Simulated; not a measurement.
# Ionisation energy and size from Sc³⁺ to Zn³⁺

Aim: how ionisation energy and size change along these elements, and how far this level of theory lands from NIST. Each species and its ion are run in their NIST ground configurations.

Program: a radial shooting solver on a logarithmic mesh, Libxc functionals. Level of theory: non-relativistic Kohn-Sham, PBE, spin-polarised, spherical densities, point nucleus; open shells are filled with parallel spins first. These are calculated values, not measurements, unless marked.

**1. Starting point**

| Quantity | Value |
| --- | --- |
| species | Sc³⁺, Ti³⁺, V³⁺, Cr³⁺, Mn³⁺, Fe³⁺, Co³⁺, Ni³⁺, Cu³⁺, Zn³⁺ |
| runs | 20, each species and its next ion |

**2. Sc³⁺, [Ar]**

Input:

```text
Z 21
configuration [Ar]
relativity non-relativistic
functional pbe,pbe
spin polarised
nucleus point
```

Started as:

```
$ python run_ks.py task.json out
```

This one command runs every case of the session in turn.

**3. Sc⁴⁺, [Ne] 3s2 3p5**

Input:

```text
Z 21
configuration [Ne] 3s2 3p5
relativity non-relativistic
functional pbe,pbe
spin polarised
nucleus point
```

**4. Ti³⁺, [Ar] 3d1**

Input:

```text
Z 22
configuration [Ar] 3d1
relativity non-relativistic
functional pbe,pbe
spin polarised
nucleus point
```

**5. Ti⁴⁺, [Ar]**

Input:

```text
Z 22
configuration [Ar]
relativity non-relativistic
functional pbe,pbe
spin polarised
nucleus point
```

**6. V³⁺, [Ar] 3d2**

Input:

```text
Z 23
configuration [Ar] 3d2
relativity non-relativistic
functional pbe,pbe
spin polarised
nucleus point
```

**7. V⁴⁺, [Ar] 3d1**

Input:

```text
Z 23
configuration [Ar] 3d1
relativity non-relativistic
functional pbe,pbe
spin polarised
nucleus point
```

**8. Cr³⁺, [Ar] 3d3**

Input:

```text
Z 24
configuration [Ar] 3d3
relativity non-relativistic
functional pbe,pbe
spin polarised
nucleus point
```

**9. Cr⁴⁺, [Ar] 3d2**

Input:

```text
Z 24
configuration [Ar] 3d2
relativity non-relativistic
functional pbe,pbe
spin polarised
nucleus point
```

**10. Mn³⁺, [Ar] 3d4**

Input:

```text
Z 25
configuration [Ar] 3d4
relativity non-relativistic
functional pbe,pbe
spin polarised
nucleus point
```

**11. Mn⁴⁺, [Ar] 3d3**

Input:

```text
Z 25
configuration [Ar] 3d3
relativity non-relativistic
functional pbe,pbe
spin polarised
nucleus point
```

**12. Fe³⁺, [Ar] 3d5**

Input:

```text
Z 26
configuration [Ar] 3d5
relativity non-relativistic
functional pbe,pbe
spin polarised
nucleus point
```

**13. Fe⁴⁺, [Ar] 3d4**

Input:

```text
Z 26
configuration [Ar] 3d4
relativity non-relativistic
functional pbe,pbe
spin polarised
nucleus point
```

**14. Co³⁺, [Ar] 3d6**

Input:

```text
Z 27
configuration [Ar] 3d6
relativity non-relativistic
functional pbe,pbe
spin polarised
nucleus point
```

**15. Co⁴⁺, [Ar] 3d5**

Input:

```text
Z 27
configuration [Ar] 3d5
relativity non-relativistic
functional pbe,pbe
spin polarised
nucleus point
```

**16. Ni³⁺, [Ar] 3d7**

Input:

```text
Z 28
configuration [Ar] 3d7
relativity non-relativistic
functional pbe,pbe
spin polarised
nucleus point
```

**17. Ni⁴⁺, [Ar] 3d6**

Input:

```text
Z 28
configuration [Ar] 3d6
relativity non-relativistic
functional pbe,pbe
spin polarised
nucleus point
```

**18. Cu³⁺, [Ar] 3d8**

Input:

```text
Z 29
configuration [Ar] 3d8
relativity non-relativistic
functional pbe,pbe
spin polarised
nucleus point
```

**19. Cu⁴⁺, [Ar] 3d7**

Input:

```text
Z 29
configuration [Ar] 3d7
relativity non-relativistic
functional pbe,pbe
spin polarised
nucleus point
```

**20. Zn³⁺, [Ar] 3d9**

Input:

```text
Z 30
configuration [Ar] 3d9
relativity non-relativistic
functional pbe,pbe
spin polarised
nucleus point
```

**21. Zn⁴⁺, [Ar] 3d8**

Input:

```text
Z 30
configuration [Ar] 3d8
relativity non-relativistic
functional pbe,pbe
spin polarised
nucleus point
```

Before running it: what results should come out? Wanted: for each run, species; configuration; Δ-SCF; NIST; −ε(HOMO); its level; widest level; its <r>.

The runs gave:

| species | configuration | Δ-SCF (eV) | NIST (eV) | −ε(HOMO) (eV) | its level | widest level | its <r> (bohr) |
| --- | --- | --- | --- | --- | --- | --- | --- |
| Sc³⁺ | [Ar] | 73.477 | 73.489 (exp.) | 64.573 | 3p | 3p | 1.13 |
| Ti³⁺ | [Ar] 3d1 | 43.765 | 43.267 (exp.) | 35.367 | 3d | 3d | 1.25 |
| V³⁺ | [Ar] 3d2 | 46.867 | 46.709 (exp.) | 38.072 | 3d | 3d | 1.17 |
| Cr³⁺ | [Ar] 3d3 | 49.818 | 49.16 (semi-emp.) | 40.637 | 3d | 3d | 1.09 |
| Mn³⁺ | [Ar] 3d4 | 52.644 | 51.2 (semi-emp.) | 43.090 | 3d | 3d | 1.03 |
| Fe³⁺ | [Ar] 3d5 | 55.366 | 54.91 (exp.) | 45.447 | 3d | 3d | 0.973 |
| Co³⁺ | [Ar] 3d6 | 52.303 | 51.3 (semi-emp.) | 42.674 | 3d | 3d | 0.956 |
| Ni³⁺ | [Ar] 3d7 | 55.405 | 54.9 (semi-emp.) | 45.375 | 3d | 3d | 0.905 |
| Cu³⁺ | [Ar] 3d8 | 58.371 | 57.38 (semi-emp.) | 47.959 | 3d | 3d | 0.860 |
| Zn³⁺ | [Ar] 3d9 | 61.225 | 59.57 (exp.) | 50.447 | 3d | 3d | 0.820 |

**Reading.** Reference values: NIST Atomic Spectra Database (exp. measured, semi-emp. semi-empirical, theory a theoretical value adopted there). By these runs, which need not match the measured order, Sc³⁺ holds its electron most tightly (73.477 eV) and Ti³⁺ least (43.765 eV); the widest outer orbital is the 3d of Ti³⁺. The Δ-SCF values miss the measured or semi-empirical entries by +1.4 % in the signed mean; the largest miss is +2.8 % (Mn³⁺). Open shells are spherical and high-spin; term and fine-structure splittings are not resolved.

**Sources of the measured values.**

NIST Atomic Spectra Database reports: ionisation energy of Sc³⁺ 73.4894 eV; ionisation energy of Ti³⁺ 43.2672 eV; ionisation energy of V³⁺ 46.709 ± 0.005 eV; ionisation energy of Fe³⁺ 54.91 ± 0.04 eV; ionisation energy of Zn³⁺ 59.573 ± 0.019 eV.

Time and hardware: 20 timed runs behind this took 0.08 to 0.12 s of wall time each (median 0.1 s), on one thread (processor not recorded).
